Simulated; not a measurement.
# CuH4 (quartet): trial inputs and their diagnosis

2 inputs are run for CuH4 (quartet) as typed; the log has to tell whether the result can be used and what must change.

The runs use an electronic-structure code, Gaussian basis; the settings change from run to run.

25 further runs of the same task are left out: 5 for a known fault of the program, 11 that didn't finish, 9 set aside as unsound or not needed.

### 1 The system

The geometry is a PBE0/def2-TZVP stationary point (not a proven minimum) of the parent state, kept for this charge and spin.

5 atoms, charge 0, spin multiplicity 4.

Atoms are counted from 1 here; the program's logs count them from 0.

Bond lengths: Cu1–H2 1.572 Å, Cu1–H3 1.572 Å, Cu1–H4 1.572 Å, Cu1–H5 1.572 Å. Angles: H2–Cu1–H3 35.7°, H2–Cu1–H4 144.3°, H2–Cu1–H5 180.0°, H3–Cu1–H4 180.0°, H3–Cu1–H5 144.3°, H4–Cu1–H5 35.7°.

### 2 Input 1

in.yaml reads:

```yaml
crystal:
  periodic: [false, false, false]
  atoms:
    - {symbol: Cu, position_ang: [0.000000, 0.000000, 0.000000]}
    - {symbol: H, position_ang: [0.000000, 0.481552, 1.496401]}
    - {symbol: H, position_ang: [0.000000, -0.481552, 1.496401]}
    - {symbol: H, position_ang: [0.000000, 0.481552, -1.496401]}
    - {symbol: H, position_ang: [0.000000, -0.481552, -1.496401]}
basis:
  gaussian: {orbitals: STO-3G}
magnetization: {spin_polarized: false, initial_magnetization: 3}
correlation: {method: fic_mrcisd_q, electrons: all, active_space: {window: {electrons: 5, orbitals: 5}, states: [{multiplicity: 4, irrep: E1u, weights: [1]}]}}
accuracy: high
```

The run is started by

```sh
$ dft run in.yaml --threads 1 --pin off --events-out ev --progress --plain --max-ram 2393MiB
```

The log of the run:

```text
Functional definition: HF
  name "HF"
  cite "Fock, Z. Phys. 61, 126 (1930) doi:10.1007/BF01340294"
  parent pbe
  exchange = exact_x
  correlation = 0
289 factors; integrals over basis functions are off by at most 7.3e-9 eV
mean field evaluation 1: about -43987.9370 eV, gradient 2.0e2 eV
mean field evaluation 2: about -43990.7215 eV, gradient 2.0e2 eV
mean field evaluation 4: about -43995.3440 eV, gradient 2.0e2 eV
mean field evaluation 8: about -44067.3472 eV, gradient 6.8e1 eV
mean field evaluation 16: about -44142.0644 eV, gradient 1.3e1 eV
mean field evaluation 32: about -44149.7889 eV, gradient 1.3e-1 eV
mean field evaluation 64: about -44150.5813 eV, gradient 7.0e-9 eV
mean field evaluation 96: about -44149.7530 eV, gradient 1.8e-8 eV
mean field evaluation 128: about -44150.4288 eV, gradient 9.2e-2 eV
mean field evaluation 160: about -44150.4292 eV, gradient 6.6e-3 eV
mean field evaluation 192: about -44149.7576 eV, gradient 2.5e-1 eV
mean field evaluation 224: about -44146.7069 eV, gradient 1.6e0 eV
mean field evaluation 256: about -44150.4802 eV, gradient 7.5e-1 eV
mean field evaluation 288: about -44150.5135 eV, gradient 7.2e-1 eV
mean field evaluation 320: about -44126.1856 eV, gradient 5.4e1 eV
mean field evaluation 352: about -44130.9930 eV, gradient 9.2e0 eV
mean field evaluation 384: about -44145.0765 eV, gradient 2.8e-2 eV
mean field evaluation 416: about -44150.5813 eV, gradient 9.5e-10 eV
mean field -44150.58130438 eV, -1622.5039365972 hartree, gradient 9.5e-10 eV, S^2 3.750000; 23 other end points of the search recorded, 0 dependent functions left out
reference -44150.58130438 eV, -1622.5039365972 hartree; 18, 15 occupied and 4, 7 virtual orbitals, 289 factors
Error: the irrep E1u is not accepted for these orbitals, which take Ag, B3u, B2u, B1g, B1u, B2g, B3g, Au, or 1 to 8
```

It took 1.5 s on 1 thread of Arm Neoverse V2, shared host.

What is wrong: The run stopped with an error. The symmetry label isn't in the molecule's group. Fix: name an irrep that the log lists.

### 3 Input 2

in.yaml reads:

```yaml
crystal:
  periodic: [false, false, false]
  atoms:
    - {symbol: Cu, position_ang: [0.000000, 0.000000, 0.000000]}
    - {symbol: H, position_ang: [0.000000, 0.481552, 1.496401]}
    - {symbol: H, position_ang: [0.000000, -0.481552, 1.496401]}
    - {symbol: H, position_ang: [0.000000, 0.481552, -1.496401]}
    - {symbol: H, position_ang: [0.000000, -0.481552, -1.496401]}
basis:
  gaussian: {orbitals: def2-SVP}
magnetization: {spin_polarized: false, initial_magnetization: 3}
correlation: {method: sc_nevpt2, electrons: outside_noble_gas, active_space: {window: {electrons: 5, orbitals: 5}, states: [{multiplicity: 4, weights: []}]}}
accuracy: high
```

Launched as before.

The log of the run:

```text
Error: set 0 has no weights, but each of its states needs one positive weight
```

Run time: 0.03 s. Hardware: 1 thread of Arm Neoverse V2, shared host.

What is wrong: The run was refused. The list of states asked for (weights, spin or count) can't be met. Fix: mend what the message names.

### 4 Summary

| input | level | ended | cause | time |
| --- | --- | --- | --- | --- |
| 1 | MRCISD+Q(5,5)/STO-3G | stopped by an error | the symmetry label isn't in the molecule's group | 1.5 s |
| 2 | NEVPT2(5,5)/def2-SVP | refused | the list of states asked for (weights, spin or count) can't be met | 0.03 s |

1 stopped by an error, 1 refused.
